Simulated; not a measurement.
# An interface of Al on Si, part 2 of 2

This session takes Si and sets out to build the interface, and read its line-up and energy.

DFT PBE, scalar-relativistic, plane waves, PAW. The steps go on from the part before.

**4. The substrate alone at its places in the stack**

Input file input.yaml:

```yaml
crystal:
  lattice:
    - [3.8677060746, 0.0, 0.0]
    - [0.0, 5.469762386, 0.0]
    - [0.0, 0.0, 28.7522004461]
  atoms:
    - { symbol: Si, position: [0.4992952125, 0.0806302373, 0.2512220041] }
    - { symbol: Si, position: [-0.0007047019, 0.8799999487, 0.2770431861] }
    - { symbol: Si, position: [-0.0007031139, 0.5394095679, 0.3245338038] }
    - { symbol: Si, position: [0.4992967593, 0.2940762281, 0.323262169] }
    - { symbol: Si, position: [0.4992947747, 0.0521049485, 0.3920981399] }
    - { symbol: Si, position: [-0.0007058626, 0.8058006944, 0.3896338994] }
    - { symbol: Si, position: [-0.0007004802, 0.5486404007, 0.45613131] }
    - { symbol: Si, position: [0.4993011686, 0.2852257958, 0.4616926786] }
basis:
  ecutwfc: 420
kpoints:
  mp_grid: { grid: [9, 7, 1] }
hamiltonian:
  xc: pbe
scf:
  occupations: { method: gaussian, width: 0.1 }
output:
  forces: true
  stress: true
  eigenvalues: true
efield:
  axis: 3
  dipole_correction: true
  ramp_width: 0.04
```

Started as:

```
$ dft run input.yaml --threads 4 --pin off --max-ram 10240MiB --backend cpu --events-out ev --progress --plain --runs-dir out
```

The log of the run:

```text
[... 33 lines left out ...]
SCF 1 converged in 9 iterations: F = -5082.088800 eV  dr2 = 5.46e-8
SCF converged after 9 iterations
Free energy (F): -5082.088800 eV
Harris-Foulkes:  -5082.088800 eV  (|F-HF|=1.58e-8)
Internal energy: -5082.049936 eV  (E = F + TS)
E sigma→0 (E₀):  -5082.069368 eV
Entropy (-TS):   -0.038864 eV (-4.858 meV/atom)
Fermi energy:    -2.003366 eV
Dipole field:    D = -0.001434 V/Å  (p = -0.004820 e·Å, saw-weighted, corrected)
Work function:   Φ+ = 4.9561 eV   Φ− = 4.9148 eV
Levels:          The Fermi level and band energies are counted from a zero that moves with the ramp; work functions are not
--- Per-component energies (eV) ---
  E_band       = -213.145245
  E_kinetic    = 312.093294
  E_local      = -11682.236238  (includes V_loc(G=0)·N_el)
  E_nonlocal   = 207.552014
  E_hartree    = 5666.775546
  E_xc         = -435.979869
  E_vxc        = -366.163479  (∫ρ·V_xc dr)
  E_paw        = -4100.273190  (= ΣΔE_a)
  E_vpaw       = -17.931795  (= ΣTr[D̂ρ^β])
  E_aug_tail   = 0.000053  (compensation charges beyond the density's cutoff)
  E_efield     = 0.000003  (sawtooth field / dipole correction)
  E_vefield    = 0.003958  (∫n·V_field dr)
  E_ewald      = 4950.018451
  E_smearing   = -0.038864  (= −TS)
  E_closure    = -0.000000  (closes the sum)
  Σ components = -5082.088800   (vs F -5082.088800, Δ=0.00e0)
--- Forces (eV/Å), atoms counted from 1 ---
  atom   1  Si     0.00000000    -0.00732825     0.00933625
  atom   2  Si     0.00000000     0.02424854    -0.05491483
  atom   3  Si     0.00000000    -0.05226149     0.12446361
  atom   4  Si     0.00000000     0.04042032    -0.21637376
  atom   5  Si     0.00000000     0.16901986     0.18840675
  atom   6  Si     0.00000000     0.03706103     0.24472259
  atom   7  Si     0.00000000    -1.16583453    -0.15916728
  atom   8  Si     0.00000000     0.95472334    -0.13649356
  max |Σ_I F_I| component: 4.88e-5 eV/Å
--- Stress (GPa, compression-positive) ---
       -0.502521       0.000000       0.000000
        0.000000      -0.306239      -0.070485
        0.000000      -0.070485      -0.066737
  P = ⅓ Tr σ = -0.2918 GPa (-2.918 kbar)
--- Band table (eV; the first three rows and the last of 20) ---
  k-point 0: bands = ["-13.5971", "-12.2502", "-10.6485", "-9.8742", "-9.3778", "-7.8207", "-5.9788", "-5.2990", "-5.1498", "-4.6684", "-4.0493", "-3.6388", "-3.0298", "-2.5379", "-2.0882", "-1.9753", "-1.5662", "-1.0907", "-0.0445", "0.1528", "0.6824", "0.9532", "1.0201", "1.0876"]
  k-point 1: bands = ["-13.5116", "-12.1859", "-10.7806", "-10.5374", "-8.6204", "-7.9583", "-6.0920", "-5.3272", "-4.7963", "-4.5948", "-4.0960", "-3.5963", "-2.8960", "-2.6142", "-2.2819", "-2.1411", "-1.4767", "-1.0267", "-0.1309", "0.0621", "0.5965", "0.8901", "1.1818", "1.2115"]
  k-point 2: bands = ["-13.2576", "-12.0145", "-11.4721", "-10.8795", "-8.1472", "-7.7377", "-6.4908", "-4.8991", "-4.5990", "-4.3797", "-4.0039", "-3.4924", "-2.9369", "-2.7848", "-2.5594", "-2.0600", "-1.6372", "-1.0843", "-0.2319", "0.1339", "0.5086", "0.6377", "1.4704", "1.6918"]
  k-point 19: bands = ["-11.4943", "-11.2093", "-10.2027", "-9.8886", "-9.0678", "-8.5595", "-8.4418", "-8.2425", "-5.5987", "-5.2565", "-5.0422", "-4.4633", "-3.9777", "-3.4211", "-2.7906", "-2.1530", "-1.8409", "-1.0868", "0.5553", "0.8505", "1.1125", "1.5631", "1.7783", "2.0274"]
```

It took 4.8 s on 4 threads of Intel Xeon 6975P-C (Granite Rapids), shared host; peak memory 0.94 GiB.

This gives work function 4.96 eV (top face), 4.91 eV (bottom face).

**5. The film alone at its places in the stack**

Input file input.yaml:

```yaml
crystal:
  lattice:
    - [3.8677060746, 0.0, 0.0]
    - [0.0, 5.469762386, 0.0]
    - [0.0, 0.0, 28.7522004461]
  atoms:
    - { symbol: Al, position: [-0.0006523583, 0.7176328349, 0.5363611203] }
    - { symbol: Al, position: [-0.0006493424, 0.2072974443, 0.5288200706] }
    - { symbol: Al, position: [0.4993437835, -0.0428519853, 0.5860235179] }
    - { symbol: Al, position: [0.4993449663, 0.450384269, 0.5857051066] }
    - { symbol: Al, position: [0.999338332, 0.2022480665, 0.6380683381] }
    - { symbol: Al, position: [0.9993367385, 0.7021415602, 0.6373178611] }
    - { symbol: Al, position: [0.4993299995, 0.4493492799, 0.6885151656] }
    - { symbol: Al, position: [0.499330061, -0.0473911206, 0.6886689923] }
    - { symbol: Al, position: [0.9993220028, 0.7003937376, 0.7380851239] }
    - { symbol: Al, position: [0.9993216159, 0.1999837161, 0.7387200493] }
basis:
  ecutwfc: 420
kpoints:
  mp_grid: { grid: [9, 7, 1] }
hamiltonian:
  xc: pbe
scf:
  occupations: { method: gaussian, width: 0.1 }
output:
  forces: true
  stress: true
  eigenvalues: true
  write_density: true
  write_potential: true
  elf: true
  volumetric_format: npy
efield:
  axis: 3
  dipole_correction: true
  ramp_width: 0.04
```

Started as:

```
$ dft run input.yaml --threads 4 --pin off --max-ram 10240MiB --backend cpu --events-out ev --progress --plain --runs-dir out
```

The log of the run:

```text
[... 29 lines left out ...]
SCF 1 converged in 6 iterations: F = -5372.128053 eV  dr2 = 2.58e-8
WARN: The input density's exchange-correlation potential varies sharply where the density is thin. Do not read a vacuum level from v_tot or v_xc, or from such a field of the output density. On a cell that repeats whose density bears no net charge and no dipole along the vacuum's axis use v_es (v_loc + v_h of the components); under efield.dipole_correction with no amplitude use v_es + v_field, which holds any external_charges[].barrier, or the levels of the report's work_function block, which leave it out; under a non-zero efield.amplitude the vacuum is tilted and has no level; on a cell that repeats and bears such a dipole with no correction it is tilted too, and efield.dipole_correction with no amplitude gives each side of its ramp a level where efield: is served; in a cell that repeats whose density bears a net charge (total_charge, or a fill off its count) it is curved and has none; of a slab under crystal.periodic whose density bears no net charge use v_es, which has a level on each side, short of where the two are joined; of another it falls or rises all the way out and has none; of a slab beside external_charges read slab_vacuum_level instead, which it has where they leave it neutral. The grid or the basis barely resolves most such structure, and the values can differ between equally converged runs; as a rule a tighter scf.convergence.dr2_threshold does not remove it. Where the density itself ripples (under the LDA too) a higher basis.ecutwfc lessens it. The files hold the spikes' plane waves up to the density's cutoff. Files: v_tot and the like, and their columns of v_z.tsv (output.write_potential); v_xc and the like, and their columns of v_comp_z.tsv (output.write_potential_components); where files of the output density stand in their place, no point of their own thin density is over the threshold below, and this is of outcome.potential() and, of a run that writes arrays (npy), the arrays of these names. Measured: with its Gaussian average of σ = 0.25 Å subtracted twice, the exchange-correlation potential is over 0.1 eV at 10 of the grid points where the equally averaged density (valence and model cores) is under 1e-3 e/Å³, and 0.110 eV at the most among them, at an averaged density of 3.0e-7 e/Å³. See output.write_potential in the manual, Limitations
SCF converged after 6 iterations
Free energy (F): -5372.128053 eV
Harris-Foulkes:  -5372.128053 eV  (|F-HF|=5.47e-8)
Internal energy: -5372.105191 eV  (E = F + TS)
E sigma→0 (E₀):  -5372.116622 eV
Entropy (-TS):   -0.022862 eV (-2.286 meV/atom)
Fermi energy:    -0.757160 eV
Dipole field:    D = 0.000596 V/Å  (p = 0.002002 e·Å, saw-weighted, corrected)
Work function:   Φ+ = 4.0214 eV   Φ− = 4.0385 eV
Levels:          The Fermi level and band energies are counted from a zero that moves with the ramp; work functions are not
--- Per-component energies (eV) ---
  E_band       = -147.885881
  E_kinetic    = 221.716027
  E_local      = -9962.972361  (includes V_loc(G=0)·N_el)
  E_nonlocal   = 106.312315
  E_hartree    = 4903.633068
  E_xc         = -392.639424
  E_vxc        = -283.059111  (∫ρ·V_xc dr)
  E_paw        = -4673.922029  (= ΣΔE_a)
  E_vpaw       = -37.151288  (= ΣTr[D̂ρ^β])
  E_aug_tail   = -0.000020  (compensation charges beyond the density's cutoff)
  E_efield     = 0.000001  (sawtooth field / dipole correction)
  E_vefield    = -0.001467  (∫n·V_field dr)
  E_ewald      = 4425.767232
  E_smearing   = -0.022862  (= −TS)
  E_closure    = 0.000000  (closes the sum)
  Σ components = -5372.128053   (vs F -5372.128053, Δ=0.00e0)
--- Forces (eV/Å), atoms counted from 1 ---
  atom   1  Al    -0.00003280    -0.34935771    -0.09358636
  atom   2  Al    -0.00003061     0.21272373     0.37218296
  atom   3  Al    -0.00000226     0.02379189    -0.02020905
  atom   4  Al    -0.00002909     0.08207873    -0.10880126
  atom   5  Al    -0.00002906     0.01829531    -0.20211063
  atom   6  Al     0.00000949    -0.00612066    -0.07462940
  atom   7  Al    -0.00003505     0.08892456     0.00890155
  atom   8  Al    -0.00004225    -0.07034886    -0.03799951
  atom   9  Al     0.00009203    -0.02906250     0.08700289
  atom  10  Al     0.00009903     0.02907592     0.06925291
  max |Σ_I F_I| component: 4.09e-6 eV/Å
--- Stress (GPa, compression-positive) ---
        0.823974      -0.000001       0.000179
       -0.000001       0.756383       0.058366
        0.000179       0.058366      -0.076901
  P = ⅓ Tr σ = 0.5012 GPa (5.012 kbar)
--- Band table (eV; the first three rows and the last of 32) ---
  k-point 0: bands = ["-11.6447", "-9.9901", "-7.5609", "-6.8571", "-6.7760", "-5.4051", "-5.0116", "-4.7791", "-3.2309", "-2.8282", "-2.3256", "-2.0918", "-1.2777", "-1.1723", "-0.2318", "0.2577", "0.2738", "0.8129", "1.0972", "1.6185", "1.7025", "2.2803", "2.6466", "3.0283", "3.0658"]
  k-point 1: bands = ["-11.5442", "-9.8907", "-8.0768", "-7.4613", "-6.4614", "-5.3942", "-4.6933", "-4.0796", "-3.8054", "-2.7371", "-2.0348", "-1.2730", "-1.1870", "-1.1772", "-1.0816", "0.3401", "0.4655", "0.8801", "1.1931", "1.3904", "1.4634", "2.0159", "2.4237", "2.7015", "3.0304"]
  k-point 2: bands = ["-11.2432", "-9.5956", "-9.1510", "-7.5236", "-7.1641", "-5.1391", "-4.4014", "-3.7851", "-2.7436", "-2.4636", "-1.8152", "-1.6595", "-0.9197", "-0.8315", "-0.5349", "0.1141", "0.5244", "0.6311", "1.0113", "1.1018", "1.4229", "1.4711", "2.2410", "2.5699", "2.9645"]
  k-point 31: bands = ["-9.6232", "-8.5475", "-8.0451", "-6.8626", "-6.2147", "-5.7610", "-5.1998", "-4.6729", "-4.2839", "-3.6134", "-3.4660", "-3.1552", "-2.4914", "-2.4330", "-1.9151", "-1.0775", "-0.9625", "-0.6576", "-0.3819", "0.2787", "0.5723", "1.6932", "1.9533", "2.2852", "2.3408"]
```

It took 9.8 s on 4 threads of Intel Xeon 6975P-C (Granite Rapids), shared host; peak memory 1.1 GiB.

Read from this run: work function 4.02 eV (top face), 4.04 eV (bottom face).

**6. What the interface gives**

```csv
quantity,value
distance across the interface,1.93 Å
slope of the mean potential in base and film,"+0.417, -0.094 eV/Å"
"excess energy, interface and two free faces",3.32 J/m²
"work of separation, rigid parts",2.06 J/m²
```

**7. Results**

The summary covers parts 1 to 2.

| quantity | value |
| --- | --- |
| excess energy, interface and two free faces (shift (0.5, 0.5)) | 3.32 J/m² |
| work of separation, rigid parts (shift (0.5, 0.5)) | 2.06 J/m² |

**Reading.** The mean potential slopes too steeply across these thin layers for an offset or barrier to be read. Against the base's bulk and the strained film's bulk the cell costs 3.32 J/m² for the interface and two free faces. Pulling the frozen parts apart takes 2.06 J/m².
